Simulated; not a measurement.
# Al3Si3N: what a guessed cell relaxes into, part 3 of 3

Where does this trial cell of Al3Si3N go when cell and atoms are let free?

DFT PBE, scalar-relativistic, plane waves, PAW. The steps go on from the part before.

## 6. Final relaxation

The end of the coarse run is made exact in the group found at a tolerance of 0.06 Å and reduced to its primitive cell.

input.yaml reads:

```yaml
crystal:
  lattice:
    - [4.854452466, 0.0, 0.0]
    - [0.0, 4.854452466, 0.0]
    - [0.0, 0.0, 4.854452466]
  atoms:
    - { symbol: Al, position: [0.0, 0.5, 0.0] }
    - { symbol: Al, position: [0.0, 0.0, 0.5] }
    - { symbol: Al, position: [0.5, 0.0, 0.0] }
    - { symbol: Si, position: [0.5, 0.0, 0.5] }
    - { symbol: Si, position: [0.5, 0.5, 0.0] }
    - { symbol: Si, position: [0.0, 0.5, 0.5] }
    - { symbol: "N", position: [0.5, 0.5, 0.5] }
basis:
  ecutwfc: 420
kpoints:
  mp_grid: { grid: [8, 8, 8] }
hamiltonian:
  xc: pbe
scf:
  occupations: { method: gaussian, width: 0.1 }
output:
  forces: true
  stress: true
  eigenvalues: true
relax:
  adjacent_minimum: "off"
  f_tol: 0.01
  max_steps: 80
  cell: { stress_tol: 0.05 }
```

Command:

```
dft run input.yaml --threads 1 --pin off --max-ram 2048MiB --backend cpu --events-out ev --progress --plain --runs-dir out
```

What it wrote:

```text
Warning: RAYON_NUM_THREADS=1 ignored (pool sized by the plan → 1); use --threads N
Engine: dft, aarch64-unknown-linux-gnu
Pseudopotentials: kind: paw
Pseudopotential: Al, paw, valence charge 3, recommended cutoff 420 eV (normal), Al.paw
Pseudopotential: Si, paw, valence charge 4, recommended cutoff 420 eV (normal), Si.paw
Pseudopotential: N, paw, valence charge 5, recommended cutoff 420 eV (normal), N.paw
Functional definition: PBE
  parameter kappa = 0.804
  parameter beta = 0.06672455060314922
  exchange = pbe_x(kappa = kappa, mu = beta*pi^2/3)
  correlation = pbe_c(beta = beta)
Crystal: 7 atoms, lattice volume = 114.399 Å³
Basis set: ecut = 420 eV, 2205 PW (Γ), exchange–correlation on 72×72×72 points (8 copies of the dense FFT grid, shifted against one another)
Bands: 20, of which v1, the nominal top of the filled ones, is band 13 counted from 1 (12 counted from 0)
Symmetry: 48 space group operations
Space group: Pm-3m (ITA 221), of the structure as read, at distance tolerance 4.9e-5 Å
k-points: 35 of 512
Non-local potential: Al, projectors of the file, l = 0: 2, l = 1: 2, l = 2: 1
Non-local potential: Si, projectors of the file, l = 0: 2, l = 1: 2, l = 2: 2
Non-local potential: N, projectors of the file, l = 0: 2, l = 1: 2, l = 2: 1
PAW form: soft (Blöchl's): semilocal exchange-correlation on the pseudo side does not see the compensation charge
PAW one-centre angular grid: Al, 110 points (default); XC on 64 Gauss nodes
PAW one-centre angular grid: Si, 110 points (default); XC on 64 Gauss nodes
PAW one-centre angular grid: N, 110 points (default); XC on 64 Gauss nodes
Initial density: superposition of atomic densities (neutral atoms: chi_scale 0, normalization atom), corrected by the library's trained network
Initial wavefunctions: pseudopotential atomic-orbital guess
Functional: x = pbe(κ = 0.804, μ = 0.2195149727645171), c = pbe(β = 0.06672455060314922)
SCF iter   1: F=—  HF=-3900.066716 eV  |F-HF|=—  |Δ(HF+E_count)|=         —  Δρ=9.22e-3  dr2=2.10e-1  ethr=1.77e-3  ⟨swp⟩=8.5  Hψ=4654  notcnv=0  defer=1
preconditioner: auto → Kerker (q_TF=auto, 2.131 Å⁻¹)  [metal: Δε(μ)=0.063 eV  Ē_g=7.642 eV  σ=0.100 eV  W_gap=0.34  n_scr=18 (ndim 8)  ℏωp=17.7 eV  f_vac=0.000  D(μ)=2.51/eV (n_scr^D=18)]
SCF iter   2: F=—  HF=-3900.047440 eV  |F-HF|=—  |Δ(HF+E_count)|=   1.93e-2  Δρ=4.42e-3  dr2=5.57e-2  ethr=8.08e-4  ⟨swp⟩=1.0  Hψ=981  notcnv=0  defer=4
SCF iter   3: F=—  HF=-3900.038844 eV  |F-HF|=—  |Δ(HF+E_count)|=   8.60e-3  Δρ=8.12e-4  dr2=2.48e-3  ethr=2.14e-4  ⟨swp⟩=2.1  Hψ=767  notcnv=0  defer=4
SCF iter   4: F=—  HF=-3900.038281 eV  |F-HF|=—  |Δ(HF+E_count)|=   5.62e-4  Δρ=2.18e-4  dr2=8.07e-5  ethr=9.55e-6  ⟨swp⟩=2.3  Hψ=957  notcnv=0  defer=4
SCF iter   5: F=—  HF=-3900.038534 eV  |F-HF|=—  |Δ(HF+E_count)|=   2.53e-4  Δρ=3.06e-5  dr2=1.19e-6  ethr=3.11e-7  ⟨swp⟩=2.2  Hψ=899  notcnv=0  defer=8
SCF iter   6: F=-3900.038535 eV  HF=-3900.038535 eV  |F-HF|=3.69e-9  |Δ(HF+E_count)|=   4.18e-8  Δρ=3.51e-6  dr2=1.82e-8  ethr=3.85e-10  ⟨swp⟩=9.0  Hψ=3678  notcnv=0
SCF 1 converged in 6 iterations: F = -3900.038535 eV  dr2 = 1.82e-8
relax step   1: F+E_penalty+E_count = -3900.03853452 eV  Δ(F+E_penalty+E_count) = +0.000e0 eV  max|allowed force component| = 5.297e-30 eV/Å  Δτ_max = 0.0000 Å  P = +0.127 GPa  Ω = 114.399 Å³  (6 SCF iters, dr2 threshold 1.00e-7 eV, accepted)
Crystal: 7 atoms, lattice volume = 114.523 Å³
Initial density: handed on by an earlier stage of this run
Initial wavefunctions: those handed on with the density
iter 1 solved again at ethr=2.83e-8 eV; its pass at ethr=3.10e-3 eV (dr2=7.37e-6 eV) is discarded
SCF iter   1: F=—  HF=-3900.038245 eV  |F-HF|=—  |Δ(HF+E_count)|=         —  Δρ=6.03e-5  dr2=7.82e-6  ethr=2.83e-8  ⟨swp⟩=2.8  Hψ=4067  notcnv=0
preconditioner: auto → Kerker (q_TF=auto, 2.131 Å⁻¹)  [metal: Δε(μ)=0.011 eV  Ē_g=7.671 eV  σ=0.100 eV  W_gap=0.06  n_scr=18 (ndim 8)  ℏωp=17.7 eV  f_vac=0.000  D(μ)=1.93/eV (n_scr^D=6)]
SCF iter   2: F=—  HF=-3900.038501 eV  |F-HF|=—  |Δ(HF+E_count)|=   2.56e-4  Δρ=3.52e-5  dr2=2.59e-6  ethr=2.83e-8  ⟨swp⟩=1.3  Hψ=766  notcnv=0
SCF iter   3: F=—  HF=-3900.038501 eV  |F-HF|=—  |Δ(HF+E_count)|=   8.31e-7  Δρ=5.85e-6  dr2=7.17e-8  ethr=9.97e-9  ⟨swp⟩=2.2  Hψ=1025  notcnv=0
iter 4 did not close the SCF: its close was put off for the readings that it lacked (scf_convergence_deferred on its scf_iter line)
SCF iter   4: F=-3900.038501 eV  HF=-3900.038501 eV  |F-HF|=4.09e-10  |Δ(HF+E_count)|=   1.45e-8  Δρ=1.47e-6  dr2=2.93e-9  ethr=2.76e-10  ⟨swp⟩=2.2  Hψ=1116  notcnv=0
iter 5 did not close the SCF: its close was put off for the readings that it lacked (scf_convergence_deferred on its scf_iter line)
SCF iter   5: F=-3900.038501 eV  HF=-3900.038501 eV  |F-HF|=1.27e-11  |Δ(HF+E_count)|=  1.77e-11  Δρ=3.52e-7  dr2=1.54e-10  ethr=1.13e-11  ⟨swp⟩=2.0  Hψ=1149  notcnv=0
SCF iter   6: F=-3900.038501 eV  HF=-3900.038501 eV  |F-HF|=2.73e-12  |Δ(HF+E_count)|=  2.05e-11  Δρ=5.53e-8  dr2=6.14e-12  ethr=1.00e-12  ⟨swp⟩=1.0  Hψ=1552  notcnv=0
SCF 2 converged in 6 iterations: F = -3900.038501 eV  dr2 = 6.14e-12
relax step   2: F+E_penalty+E_count = -3900.03850064 eV  Δ(F+E_penalty+E_count) = +3.388e-5 eV  max|allowed force component| = 5.045e-30 eV/Å  Δτ_max = 0.0000 Å  P = +0.025 GPa  Ω = 114.523 Å³  energy of the carried Pulay correction = -9.268e-5 eV  (6 SCF iters, dr2 threshold 4.05e-8 eV, accepted)
Initial wavefunctions: pseudopotential atomic-orbital guess (no wavefunctions were taken with the density)
iter 1 solved again at ethr=8.57e-7 eV; its pass at ethr=3.10e-3 eV (dr2=2.23e-4 eV) is discarded
SCF iter   1: F=—  HF=-3900.038377 eV  |F-HF|=—  |Δ(HF+E_count)|=         —  Δρ=4.63e-6  dr2=7.49e-9  ethr=8.57e-7  ⟨swp⟩=2.9  Hψ=6102  notcnv=0
eigensolver tolerance schedule: the retry pair's looser diagonalisation over-reported the residual by 29742.41 of it (diagonalisation noise at an unbounded share of the residual, at the tolerance the schedule requests for it); recorded, not acted on — ethr = c·dr2/N_el stays at c = 1.0e-1
SCF iter   2: F=—  HF=-3900.038637 eV  |F-HF|=—  |Δ(HF+E_count)|=   2.59e-4  Δρ=2.10e-6  dr2=7.63e-10  ethr=2.88e-11  ⟨swp⟩=3.2  Hψ=1606  notcnv=0
SCF iter   3: F=—  HF=-3900.038637 eV  |F-HF|=—  |Δ(HF+E_count)|=   2.23e-9  Δρ=1.11e-6  dr2=2.43e-10  ethr=2.94e-12  ⟨swp⟩=2.0  Hψ=1134  notcnv=0
iter 4 did not close the SCF: its close was put off for the readings that it lacked (scf_convergence_deferred on its scf_iter line)
SCF iter   4: F=-3900.038637 eV  HF=-3900.038637 eV  |F-HF|=3.64e-12  |Δ(HF+E_count)|=  8.38e-10  Δρ=9.07e-8  dr2=4.15e-12  ethr=1.00e-12  ⟨swp⟩=2.0  Hψ=1126  notcnv=0
iter 5 did not close the SCF: its close was put off for the readings that it lacked (scf_convergence_deferred on its scf_iter line)
SCF iter   5: F=-3900.038637 eV  HF=-3900.038637 eV  |F-HF|=1.82e-12  |Δ(HF+E_count)|=  2.73e-12  Δρ=3.44e-8  dr2=6.56e-13  ethr=1.00e-12  ⟨swp⟩=1.0  Hψ=699  notcnv=0
iter 6 did not close the SCF: its close was put off for the readings that it lacked (scf_convergence_deferred on its scf_iter line)
SCF iter   6: F=-3900.038637 eV  HF=-3900.038637 eV  |F-HF|=0.00e0  |Δ(HF+E_count)|=  9.09e-13  Δρ=2.23e-9  dr2=4.44e-15  ethr=1.00e-12  ⟨swp⟩=1.0  Hψ=699  notcnv=0
iter 7 did not close the SCF: its close was put off for the readings that it lacked (scf_convergence_deferred on its scf_iter line)
SCF iter   7: F=-3900.038637 eV  HF=-3900.038637 eV  |F-HF|=1.36e-12  |Δ(HF+E_count)|=  4.55e-13  Δρ=5.53e-10  dr2=4.30e-16  ethr=1.00e-12  ⟨swp⟩=1.0  Hψ=699  notcnv=0
SCF iter   8: F=-3900.038637 eV  HF=-3900.038637 eV  |F-HF|=0.00e0  |Δ(HF+E_count)|=  4.55e-13  Δρ=1.34e-10  dr2=3.26e-17  ethr=1.00e-12  ⟨swp⟩=1.1  Hψ=1576  notcnv=0
SCF 3 converged in 8 iterations: F = -3900.038637 eV  dr2 = 3.26e-17
relax step   3: F+E_penalty+E_count = -3900.03863676 eV  Δ(F+E_penalty+E_count) = -1.361e-4 eV  max|allowed force component| = 5.576e-30 eV/Å  Δτ_max = 0.0000 Å  P = +0.026 GPa  Ω = 114.523 Å³  stress off target by 2.61e-2 GPa  SCF on the basis re-selected at this cell (its energy is not comparable with the rows above)  (8 SCF iters)
basis re-selected at this cell: Δ(F+E_penalty+E_count) = -1.361e-4 eV, ΔP = +0.001 GPa vs the last step (what re-selecting the basis moved, of the pressure what is left beyond the Pulay correction that the steps carried, after the strain that the cell walked since its last selection, with what the two solves' SCF thresholds leave and, on support functions, any second-order correction that the steps lacked; it is no measure of the basis error at this ecutwfc). This SCF's stress stands 2.61e-2 GPa from its target on what of the cell is left free (relax.cell.stress_tol is 5.00e-2 GPa) and its largest allowed force component is 5.58e-30 eV/Å (relax.f_tol is 1.00e-2 eV/Å): within both
SCF converged after 8 iterations
Free energy (F): -3900.038637 eV
Harris-Foulkes:  -3900.038637 eV  (|F-HF|=0.00e0)
Internal energy: -3900.029009 eV  (E = F + TS)
E sigma→0 (E₀):  -3900.033823 eV
Entropy (-TS):   -0.009627 eV (-1.375 meV/atom)
Fermi energy:    6.922133 eV
--- Per-component energies (eV) ---
  E_band       = 55.345114
  E_kinetic    = 310.716553
  E_local      = -338.691559  (includes V_loc(G=0)·N_el)
  E_nonlocal   = 155.774783
  E_hartree    = 131.775015
  E_xc         = -342.707393
  E_vxc        = -300.549038  (∫ρ·V_xc dr)
  E_paw        = -3065.809663  (= ΣΔE_a)
  E_vpaw       = -35.455754  (= ΣTr[D̂ρ^β])
  E_aug_tail   = 0.000098  (compensation charges beyond the density's cutoff)
  E_ewald      = -751.086843
  E_smearing   = -0.009627  (= −TS)
  E_closure    = 0.000000  (closes the sum)
  Σ components = -3900.038637   (vs F -3900.038637, Δ=0.00e0)
--- Forces (eV/Å), atoms counted from 1 ---
  atom   1  Al    -0.00000000     0.00000000    -0.00000000
  atom   2  Al    -0.00000000     0.00000000    -0.00000000
  atom   3  Al    -0.00000000    -0.00000000     0.00000000
  atom   4  Si     0.00000000    -0.00000000    -0.00000000
  atom   5  Si    -0.00000000    -0.00000000     0.00000000
  atom   6  Si     0.00000000     0.00000000     0.00000000
  atom   7  N      0.00000000     0.00000000     0.00000000
  max |Σ_I F_I| component: 5.14e-30 eV/Å
--- Stress (GPa, compression-positive) ---
        0.026140       0.000000      -0.000000
        0.000000       0.026140       0.000000
       -0.000000       0.000000       0.026140
  P = ⅓ Tr σ = 0.0261 GPa (0.261 kbar)
--- Band table (eV; the first three rows and the last of 35) ---
  k-point 0: bands = ["-6.7222", "-2.3696", "-0.0090", "-0.0090", "1.6613", "1.6613", "1.6613", "5.5025", "5.5025", "5.5025", "5.7731", "5.7731", "5.7731", "6.8578", "7.5124", "7.5124", "10.0510", "10.0510", "10.0510", "11.8201"]
  k-point 1: bands = ["-6.6814", "-2.3947", "-0.4921", "0.0627", "1.7342", "1.7342", "2.3564", "4.8984", "5.2157", "5.2911", "5.2911", "5.7315", "5.7315", "7.2550", "7.8943", "8.2792", "10.1421", "10.2130", "10.2130", "11.5747"]
  k-point 2: bands = ["-6.5757", "-2.5110", "-1.0896", "0.2616", "1.9429", "1.9429", "3.5154", "3.9715", "4.6401", "4.6887", "4.6887", "5.7971", "5.7971", "7.4753", "8.8603", "9.7050", "10.1284", "10.1284", "10.4142", "11.1954"]
  k-point 34: bands = ["-5.9498", "-1.3996", "-1.3996", "-1.3996", "0.5203", "0.5203", "0.5203", "3.7350", "6.6742", "6.6742", "6.6742", "7.0939", "8.6095", "8.6095", "8.6095", "10.3234", "10.3234", "10.6418", "10.6418", "10.6418"]
--- Relaxed structure (2 steps of the walk, 2 accepted, 1 SCFs on fresh bases) ---
  F+E_penalty+E_count = -3900.03863676 eV   max|allowed force component| = 5.576e-30 eV/Å   (the final SCF, on the basis selected at the relaxed cell)
  cell:  # Å, volume = 114.5227 Å³
    - [4.8562071823501745, -2.407412430484045e-35, 0.0]
    - [1.6049416203226965e-35, 4.8562071823501745, -4.012354050806741e-36]
    - [-8.024708101613482e-36, -4.012354050806741e-36, 4.8562071823501745]
  atoms:
    - { symbol: Al, position: [-1.621566349612935e-47, 0.5, -4.832692691435451e-49] }
    - { symbol: Al, position: [-1.8283046999385664e-47, -2.7518618407314866e-48, 0.5] }
    - { symbol: Al, position: [0.5, -5.664924803040409e-48, 6.443359739899234e-49] }
    - { symbol: Si, position: [0.5, -2.3765054467579138e-48, 0.5] }
    - { symbol: Si, position: [0.5, 0.5, 2.6836228167269452e-49] }
    - { symbol: Si, position: [-9.932661853880122e-49, 0.5, 0.5] }
    - { symbol: N, position: [0.5, 0.5, 0.5] }
```

It took 18 s on 1 thread of Arm Neoverse V1, shared host; peak memory 0.39 GiB.

The steps of the relaxation:

```csv
step,energy from step 1 (eV/cell),largest force component (eV/Å),pressure (GPa),volume (Å³)
1,0.0000,0.0000,0.13,114.40
2,0.0000,0.0000,0.02,114.52
3,-0.0001,0.0000,0.03,114.52
```

Step 1 is the start. Step 3 repeats the geometry before it on a plane-wave basis chosen anew for that cell, so its energy need not be comparable with the rows above.

|  | before | after | change |
| --- | --- | --- | --- |
| a (Å) | 4.854 | 4.856 | 0.0 % |
| b (Å) | 4.854 | 4.856 | 0.0 % |
| c (Å) | 4.854 | 4.856 | 0.0 % |
| volume (Å³/atom) | 16.34 | 16.36 | +0.1 % |
| shortest distance (Å) | 2.427 | 2.428 | 0.0 % |
| space group (0.01 Å) | Pm-3m | Pm-3m | same |

Forces and stress were held to the start's 48 operations: a distortion of lower symmetry was not tested.

## 7. Summary of results

The summary covers parts 1 to 3. Changes of volume or cell count from the first structure of part 1.

```
                                                              quantity                                                                      value
                                symmetry at the end (tolerance 0.05 Å)                                                space group Pm-3m (No. 221)
                                                     conventional cell  a = 4.856 Å, b = 4.856 Å, c = 4.856 Å, α = 90.00°, β = 90.00°, γ = 90.00°
                                                                volume                                                              16.36 Å³/atom
energy over the elements (uncorrected; H, N, O, F and Cl as molecules)                                                              +0.56 eV/atom
                                                       gap on the mesh                                                               none (metal)
```

The space group Pm-3m (No. 221) is kept, and the volume per atom grows by 37.7 % from the first guess. With a positive formation energy it can't be a ground state. No finished test with a distortion of lower symmetry is shown, so the end may be a saddle point. A spin-polarised run here lost its starting moments, which speaks against magnetism, though one start doesn't rule it out. Other magnetic orders were not searched.
